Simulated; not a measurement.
# Mn3Al: tests of the settings, part 3 of 4

Aim, for Mn3Al: see how the length of the Broyden history moves the results.

DFT r2SCAN, scalar-relativistic, plane waves, PAW. The steps go on from the part before.

### Step 5. Length of the Broyden history: 5

Contents of input.yaml:

```yaml
crystal:
  lattice:
    - [0.0, 2.858028, 2.858028]
    - [2.858028, 0.0, 2.858028]
    - [2.858028, 2.858028, 0.0]
  atoms:
    - { symbol: Mn, position: [0.75, 0.75, 0.75], spin: 3.23 }
    - { symbol: Mn, position: [0.25, 0.25, 0.25], spin: 3.23 }
    - { symbol: Mn, position: [0.0, 0.0, 0.0], spin: 0.24 }
    - { symbol: Al, position: [0.5, 0.5, 0.5] }
basis:
  ecutwfc: 500
kpoints:
  mp_grid: { grid: [12, 12, 12] }
hamiltonian:
  xc: r2scan
scf:
  occupations: { method: gaussian, width: 0.1 }
  mixing: { ndim: 5, algorithm: broyden }
  max_iter: 120
  lower_state_search: "off"
  initial_density: { chi_scale: 0, normalization: atom }
output:
  forces: true
  stress: true
  eigenvalues: true
  populations: true
magnetization:
  spin_polarized: true
```

Started as:

```
$ dft run input.yaml --threads 1 --pin off --max-ram 2560MiB --backend cpu --events-out ev --progress --plain --runs-dir out
```

Standard output:

```text
Warning: RAYON_NUM_THREADS=1 ignored (pool sized by the plan → 1); use --threads N
Engine: dft, x86_64-unknown-linux-gnu
Pseudopotentials: kind: paw
Pseudopotential: Mn, paw, valence charge 15, recommended cutoff 500 eV (meta_gga), Mn.paw
Pseudopotential: Al, paw, valence charge 3, recommended cutoff 500 eV (meta_gga), Al.paw
Functional definition: r2SCAN
  parameter k0 = 0.174
  parameter k1 = 0.065
  parameter a1 = 4.9479
  exchange = r2scan_x(k0 = k0, k1 = k1, a1 = a1)
  correlation = r2scan_c
Crystal: 4 atoms, lattice volume = 46.691 Å³
Basis set: ecut = 500 eV, 1243 PW (Γ), exchange–correlation on 120×120×120 points (64 copies of the dense FFT grid, shifted against one another)
Bands: 33, of which v1, the nominal top of the filled ones, is band 24 counted from 1 (23 counted from 0)
Symmetry: 48 space group operations
Space group: Fm-3m (ITA 225), of the structure as read, at distance tolerance 3.6e-5 Å
Magnetic group: BNS 225.116 (UNI 1618), of the structure as read, at distance tolerance 3.6e-5 Å
k-points: 72 of 1728
Non-local potential: Mn, projectors of the file, l = 0: 3, l = 1: 2, l = 2: 3, l = 3: 1
Non-local potential: Al, projectors of the file, l = 0: 2, l = 1: 2, l = 2: 1
PAW form: soft (Blöchl's): semilocal exchange-correlation on the pseudo side does not see the compensation charge
PAW frozen core: Mn, regenerated for the run's functional (the file was generated under x = pbe(κ = 0.804, μ = 0.2195149727645171), c = pbe(β = 0.06672455060314922))
PAW frozen core: Al, regenerated for the run's functional (the file was generated under x = pbe(κ = 0.804, μ = 0.2195149727645171), c = pbe(β = 0.06672455060314922))
PAW one-centre angular grid: Mn, 590 points (default); XC on 160 Gauss nodes
PAW one-centre angular grid: Al, 302 points (default); XC on 160 Gauss nodes
Initial density: superposition of atomic densities (neutral atoms: chi_scale 0, normalization atom)
Starting moments: Σ|m| = 6.7 μB on 3 of 4 sites
Initial wavefunctions: pseudopotential atomic-orbital guess
Functional: x = r2scan, c = r2scan; τ floored in thin density (d = 2e-4 eV/Å³)
iter 1 solved again at ethr=2.56e-3 eV; its pass at ethr=3.10e-3 eV (dr2=1.23e0 eV) is discarded
SCF iter   1: F=-12251.254219 eV  HF=-12251.067460 eV  |F-HF|=1.87e-1  |Δ(HF+E_count)|=         —  Δρ=4.19e-2 (↑4.19e-2 ↓3.25e-2)  dr2=1.24e0  dr2_τ=5.33e-2  dr2_m=2.27e-1  M=5.755 μB ∫|m|=6.114 μB  β_m=0.30  ethr=2.56e-3  ⟨swp⟩=1.0  Hψ=23137  notcnv=0
preconditioner: auto → Kerker (q_TF=auto, 2.741 Å⁻¹)  [metal: Δε(μ)=0.002 eV  Ē_g=6.288 eV  σ=0.100 eV  W_gap=0.01  n_scr=14 (ndim 5)  ℏωp=26.6 eV  f_vac=0.000  D(μ)=5.81/eV (n_scr^D=64)]
spin=Collinear: Kerker preconditioning applied to the charge; magnetization (m = ρ↑ − ρ↓) channel mixes plain (no charge-response kernel on spin).
SCF iter   2: F=-12251.678067 eV  HF=-12251.488623 eV  |F-HF|=1.89e-1  |Δ(HF+E_count)|=   4.21e-1  Δρ=2.41e-2 (↑1.81e-2 ↓2.41e-2)  dr2=5.84e-1  dr2_τ=7.65e-3  dr2_m=9.55e-2  M=5.924 μB ∫|m|=6.364 μB  β_m=0.30  ethr=2.56e-3  ⟨swp⟩=2.8  Hψ=9025  notcnv=0  κ⁻¹=1.0e0(r=1)
SCF iter   3: F=-12251.815066 eV  HF=-12251.762663 eV  |F-HF|=5.24e-2  |Δ(HF+E_count)|=   2.74e-1  Δρ=2.18e-2 (↑1.73e-2 ↓2.18e-2)  dr2=4.09e-1  dr2_τ=4.02e-3  dr2_m=6.68e-2  M=5.908 μB ∫|m|=6.478 μB  β_m=0.30  ethr=1.22e-3  ⟨swp⟩=2.0  Hψ=7239  notcnv=0  defer=146  κ⁻¹=4.3e-1(r=2)
SCF iter   4: F=-12251.954998 eV  HF=-12251.914389 eV  |F-HF|=4.06e-2  |Δ(HF+E_count)|=   1.52e-1  Δρ=1.66e-2 (↑1.66e-2 ↓1.56e-2)  dr2=2.83e-1  dr2_τ=1.60e-3  dr2_m=7.31e-2  M=6.020 μB ∫|m|=6.651 μB  β_m=1.00  ethr=8.52e-4  ⟨swp⟩=2.0  Hψ=6624  notcnv=0  defer=245  κ⁻¹=7.6e-3(r=3)
SCF iter   5: F=-12252.206386 eV  HF=-12252.037193 eV  |F-HF|=1.69e-1  |Δ(HF+E_count)|=   1.23e-1  Δρ=1.20e-2 (↑1.20e-2 ↓5.49e-3)  dr2=3.58e-2  dr2_τ=6.64e-4  dr2_m=2.63e-2  M=6.045 μB ∫|m|=6.910 μB  β_m=1.00  ethr=5.90e-4  ⟨swp⟩=2.5  Hψ=9998  notcnv=0  defer=248  κ⁻¹=7.5e-4(r=4)
SCF iter   6: F=-12252.298796 eV  HF=-12252.118073 eV  |F-HF|=1.81e-1  |Δ(HF+E_count)|=   8.09e-2  Δρ=8.32e-3 (↑8.32e-3 ↓2.16e-3)  dr2=6.29e-3  dr2_τ=1.80e-4  dr2_m=9.31e-3  M=6.054 μB ∫|m|=7.016 μB  β_m=1.00  ethr=7.45e-5  ⟨swp⟩=2.0  Hψ=10218  notcnv=0  defer=249  κ⁻¹=2.0e-4(r=5)
SCF iter   7: F=-12252.333670 eV  HF=-12252.200370 eV  |F-HF|=1.33e-1  |Δ(HF+E_count)|=   8.23e-2  Δρ=4.68e-3 (↑4.68e-3 ↓1.34e-3)  dr2=4.19e-3  dr2_τ=7.81e-5  dr2_m=2.61e-3  M=6.044 μB ∫|m|=7.066 μB  β_m=0.30  ethr=1.31e-5  ⟨swp⟩=2.0  Hψ=9892  notcnv=0  defer=251  κ⁻¹=2.0e-4(r=5)
SCF iter   8: F=-12252.349413 eV  HF=-12252.270328 eV  |F-HF|=7.91e-2  |Δ(HF+E_count)|=   7.00e-2  Δρ=3.53e-3 (↑3.53e-3 ↓1.92e-3)  dr2=7.65e-4  dr2_τ=3.05e-5  dr2_m=3.03e-3  M=6.040 μB ∫|m|=7.084 μB  β_m=1.20  ethr=8.73e-6  ⟨swp⟩=2.0  Hψ=9258  notcnv=0  defer=253
Mixer restart at iter 8: flushing history
spin-set hold released at iteration 8 (site moments contracting): the magnetisation degrees of freedom join the quasi-Newton model from the next iteration; the mixer history was flushed
SCF iter   9: F=-12252.360388 eV  HF=-12252.302509 eV  |F-HF|=5.79e-2  |Δ(HF+E_count)|=   3.22e-2  Δρ=1.85e-3 (↑1.85e-3 ↓6.19e-4)  dr2=1.85e-3  dr2_τ=2.11e-5  dr2_m=3.16e-4  M=6.028 μB ∫|m|=7.109 μB  β_m=1.20  ethr=1.59e-6  ⟨swp⟩=2.2  Hψ=9057  notcnv=0  defer=253  κ⁻¹=1.0e0(r=1)
SCF iter  10: F=-12252.365539 eV  HF=-12252.323489 eV  |F-HF|=4.20e-2  |Δ(HF+E_count)|=   2.10e-2  Δρ=1.47e-3 (↑1.47e-3 ↓6.10e-4)  dr2=7.90e-4  dr2_τ=9.74e-6  dr2_m=1.56e-4  M=6.026 μB ∫|m|=7.118 μB  β_m=1.20  ethr=1.59e-6  ⟨swp⟩=2.0  Hψ=8565  notcnv=0  defer=252  κ⁻¹=1.4e-1(r=2)
SCF iter  11: F=-12252.370106 eV  HF=-12252.349884 eV  |F-HF|=2.02e-2  |Δ(HF+E_count)|=   2.64e-2  Δρ=1.12e-3 (↑1.12e-3 ↓6.02e-4)  dr2=1.28e-3  dr2_τ=4.86e-6  dr2_m=6.53e-5  M=6.019 μB ∫|m|=7.130 μB  β_m=1.20  ethr=1.59e-6  ⟨swp⟩=2.0  Hψ=9234  notcnv=0  defer=251  κ⁻¹=9.9e-3(r=3)
SCF iter  12: F=-12252.373924 eV  HF=-12252.371343 eV  |F-HF|=2.58e-3  |Δ(HF+E_count)|=   2.15e-2  Δρ=7.99e-4 (↑7.99e-4 ↓5.42e-4)  dr2=1.08e-3  dr2_τ=2.72e-6  dr2_m=4.50e-5  M=6.012 μB ∫|m|=7.144 μB  β_m=1.20  ethr=1.59e-6  ⟨swp⟩=2.2  Hψ=9583  notcnv=0  defer=249  κ⁻¹=2.4e-3(r=4)
SCF iter  13: F=-12252.375230 eV  HF=-12252.374878 eV  |F-HF|=3.52e-4  |Δ(HF+E_count)|=   3.53e-3  Δρ=3.04e-4 (↑2.87e-4 ↓3.04e-4)  dr2=1.16e-4  dr2_τ=2.02e-6  dr2_m=1.43e-5  M=6.005 μB ∫|m|=7.153 μB  β_m=1.20  ethr=1.59e-6  ⟨swp⟩=2.0  Hψ=9346  notcnv=0  defer=250  κ⁻¹=1.1e-3(r=5)
SCF iter  14: F=-12252.375282 eV  HF=-12252.374922 eV  |F-HF|=3.60e-4  |Δ(HF+E_count)|=   4.45e-5  Δρ=2.23e-4 (↑1.49e-4 ↓2.23e-4)  dr2=2.03e-5  dr2_τ=3.00e-7  dr2_m=8.50e-6  M=6.001 μB ∫|m|=7.159 μB  β_m=1.20  ethr=2.41e-7  ⟨swp⟩=2.0  Hψ=8584  notcnv=0  defer=250  κ⁻¹=2.6e-3(r=5)
SCF iter  15: F=-12252.375319 eV  HF=-12252.375215 eV  |F-HF|=1.04e-4  |Δ(HF+E_count)|=   2.93e-4  Δρ=1.70e-4 (↑7.99e-5 ↓1.70e-4)  dr2=2.67e-5  dr2_τ=1.25e-7  dr2_m=2.28e-6  M=6.001 μB ∫|m|=7.158 μB  β_m=1.20  ethr=4.24e-8  ⟨swp⟩=2.0  Hψ=7999  notcnv=0  defer=250  κ⁻¹=7.5e-4(r=5)
SCF iter  16: F=-12252.375353 eV  HF=-12252.375329 eV  |F-HF|=2.38e-5  |Δ(HF+E_count)|=   1.14e-4  Δρ=8.74e-5 (↑8.27e-5 ↓8.74e-5)  dr2=1.71e-6  dr2_τ=4.18e-8  dr2_m=2.73e-6  M=6.002 μB ∫|m|=7.160 μB  β_m=1.20  ethr=4.24e-8  ⟨swp⟩=2.0  Hψ=7826  notcnv=0  defer=250  κ⁻¹=7.8e-4(r=5)
SCF iter  17: F=-12252.375357 eV  HF=-12252.375343 eV  |F-HF|=1.46e-5  |Δ(HF+E_count)|=   1.36e-5  Δρ=7.97e-5 (↑7.97e-5 ↓3.38e-5)  dr2=1.82e-6  dr2_τ=2.16e-8  dr2_m=9.66e-7  M=6.002 μB ∫|m|=7.161 μB  β_m=1.20  ethr=3.56e-9  ⟨swp⟩=2.2  Hψ=8049  notcnv=0  defer=250  κ⁻¹=3.1e-4(r=5)
SCF iter  18: F=-12252.375361 eV  HF=-12252.375353 eV  |F-HF|=8.09e-6  |Δ(HF+E_count)|=   1.05e-5  Δρ=5.94e-5 (↑5.94e-5 ↓2.40e-5)  dr2=8.73e-7  dr2_τ=1.33e-8  dr2_m=5.58e-7  M=6.002 μB ∫|m|=7.162 μB  β_m=1.20  ethr=3.56e-9  ⟨swp⟩=2.0  Hψ=7838  notcnv=0  defer=250  κ⁻¹=3.1e-4(r=5)
SCF iter  19: F=-12252.375366 eV  HF=-12252.375363 eV  |F-HF|=3.08e-6  |Δ(HF+E_count)|=   9.54e-6  Δρ=3.08e-5 (↑3.08e-5 ↓1.46e-5)  dr2=2.31e-7  dr2_τ=4.68e-9  dr2_m=1.74e-7  M=6.002 μB ∫|m|=7.164 μB  β_m=1.20  ethr=1.82e-9  ⟨swp⟩=2.5  Hψ=8161  notcnv=0  defer=250  κ⁻¹=9.1e-4(r=5)
SCF iter  20: F=-12252.375367 eV  HF=-12252.375366 eV  |F-HF|=9.88e-7  |Δ(HF+E_count)|=   3.42e-6  Δρ=1.12e-5 (↑8.45e-6 ↓1.12e-5)  dr2=7.20e-8  dr2_τ=1.12e-9  dr2_m=1.81e-8  M=6.002 μB ∫|m|=7.165 μB  β_m=1.20  ethr=2.08e-10  ⟨swp⟩=9.6  Hψ=22373  notcnv=0  κ⁻¹=1.6e-3(r=5)
SCF iter  21: F=-12252.375367 eV  HF=-12252.375367 eV  |F-HF|=1.81e-7  |Δ(HF+E_count)|=   9.78e-7  Δρ=6.76e-6 (↑5.49e-6 ↓6.76e-6)  dr2=1.55e-8  dr2_τ=4.31e-10  dr2_m=8.28e-9  M=6.002 μB ∫|m|=7.165 μB  β_m=1.20  ethr=1.50e-10  ⟨swp⟩=5.1  Hψ=19186  notcnv=0  κ⁻¹=2.9e-3(r=5)
SCF iter  22: F=-12252.375368 eV  HF=-12252.375367 eV  |F-HF|=9.58e-8  |Δ(HF+E_count)|=   1.53e-7  Δρ=4.26e-6 (↑3.60e-6 ↓4.26e-6)  dr2=6.82e-9  dr2_τ=1.94e-10  dr2_m=2.36e-9  M=6.002 μB ∫|m|=7.166 μB  ethr=3.24e-11  ⟨swp⟩=4.8  Hψ=17336  notcnv=0
SCF 1 converged in 22 iterations: F = -12252.375368 eV  dr2 = 6.82e-9
this state was not tested for a lower state beside it, because the mixer in use, unlike msr1, does not test its closes by its own steps (another_mixer; see scf.mixing.algorithm and scf.lower_state_search)
SCF converged after 22 iterations
Magnetization: 6.0020 μB (27.0010 up, 20.9990 down)
Absolute magnetization: 7.4751 μB (∫|ρ↑−ρ↓|, with the PAW one-centre terms)
Spin contamination: 0.8942 ħ² per cell (⟨S²⟩ above its minimum at these occupations)
Per-site moments (μB) at R_I (Å): [(2.9335531190823527, 1.020989001749983), (2.933553119082354, 1.0209890017499832), (0.22154672388961835, 1.0209890017499832), (-0.07815004498032843, 1.020989001749983)]
Free energy (F): -12252.375368 eV
Harris-Foulkes:  -12252.375367 eV  (|F-HF|=9.58e-8)
Internal energy: -12252.363781 eV  (E = F + TS)
E sigma→0 (E₀):  -12252.369574 eV
Entropy (-TS):   -0.011586 eV (-2.897 meV/atom)
Fermi energy:    16.998762 eV
--- Per-component energies (eV) ---
  E_band       = -643.908933
  E_kinetic    = 948.756979
  E_local      = -5868.032234  (includes V_loc(G=0)·N_el)
  E_nonlocal   = 741.138373
  E_hartree    = 2485.145420
  E_xc         = -371.579665
  E_vxc        = -524.130177  (∫ρ·V_xc dr)
  E_paw        = -4404.670883  (= ΣΔE_a)
  E_vpaw       = -946.894418  (= ΣTr[D̂ρ^β])
  E_aug_tail   = -0.000014  (compensation charges beyond the density's cutoff)
  E_vtau       = 34.961182  (kinetic-family band-sum trace: ∫τ·v_τ [+ j·A + Jᵃ·Aᵃ] dr)
  E_ewald      = -5782.212520
  E_core_change = -0.909237  (= ΣΔE_core)
  E_smearing   = -0.011586  (= −TS)
  E_closure    = -0.000000  (closes the sum)
  Σ components = -12252.375368   (vs F -12252.375368, Δ=0.00e0)
--- Forces (eV/Å), atoms counted from 1 ---
  atom   1  Mn     0.00000000     0.00000000     0.00000000
  atom   2  Mn     0.00000000    -0.00000000     0.00000000
  atom   3  Mn    -0.00000000     0.00000000     0.00000000
  atom   4  Al    -0.00000000     0.00000000     0.00000000
  max |Σ_I F_I| component: 1.27e-17 eV/Å
--- Stress (GPa, compression-positive) ---
       18.009230      -0.000000       0.000000
        0.000000      18.009230      -0.000000
        0.000000      -0.000000      18.009230
  P = ⅓ Tr σ = 18.0092 GPa (180.092 kbar)
--- Band table (eV; the first three rows and the last of 144) ---
  k-point 0 ↑: bands = ["-67.1993", "-67.1709", "-65.1110", "-34.7165", "-34.7165", "-34.7165", "-34.6466", "-34.6466", "-34.6466", "-32.6410", "-32.6410", "-32.6410", "6.6222", "12.0964", "12.0964", "12.3786", "12.3786", "12.3786", "14.6777", "14.6777", "14.6777", "15.9825", "15.9825", "16.1249", "16.1249", "16.1249", "16.2629", "16.2629", "22.9313", "22.9313", "22.9313", "23.4295", "23.4295"]
  k-point 1 ↑: bands = ["-67.1988", "-67.1714", "-65.1112", "-34.7167", "-34.7156", "-34.7156", "-34.6479", "-34.6479", "-34.6465", "-32.6413", "-32.6407", "-32.6407", "6.7290", "12.0751", "12.0751", "12.3392", "12.4733", "12.4733", "14.6461", "14.6461", "14.7057", "15.6881", "15.6881", "15.9180", "16.2441", "16.2441", "16.4018", "16.4018", "22.0666", "22.7316", "22.7316", "23.4490", "23.5818"]
  k-point 2 ↑: bands = ["-67.1971", "-67.1727", "-65.1115", "-34.7163", "-34.7128", "-34.7128", "-34.6517", "-34.6517", "-34.6473", "-32.6420", "-32.6398", "-32.6398", "7.0445", "12.0744", "12.0744", "12.2293", "12.6849", "12.6849", "14.5519", "14.5519", "14.7624", "15.3287", "15.3287", "15.3674", "16.2013", "16.2013", "16.7057", "16.7057", "20.8007", "22.4376", "22.4376", "23.2151", "23.5853"]
  k-point 71 ↓: bands = ["-64.6866", "-62.9675", "-62.9675", "-32.2648", "-32.2490", "-32.2490", "-30.5491", "-30.5155", "-30.4644", "-30.4644", "-30.4149", "-30.4144", "10.5165", "12.1284", "12.1284", "12.8947", "15.1062", "15.1800", "15.1800", "15.2640", "17.1002", "17.1002", "17.1545", "18.5278", "18.7110", "18.7110", "18.9380", "19.0687", "19.8356", "20.3691", "20.3691", "25.9444", "26.4903"]
--- Löwdin populations: 4 sites ---
  site symbol       q [e]    m [muB]
     0     Mn     14.4748     3.1532
     1     Mn     14.4748     3.1532
     2     Mn     14.6330     0.0988
     3     Al      3.8920    -0.2893
  spilling = 0.010947 (of n_electrons = 48.000000)
```

Wall time 32 s (1 thread of Intel Xeon 6975P-C (Granite Rapids), shared host); peak memory 0.63 GiB.

This run gives -3063.0924 eV/atom at zero smearing, pressure 18.01 GPa and no gap on the mesh. Site moments in spheres: Mn +2.93 (×2), Mn +0.22, Al -0.08 μB; cell moment 6.00 μB. The log warns that the state wasn't tested for a lower one.

[end of part 3 of 4]
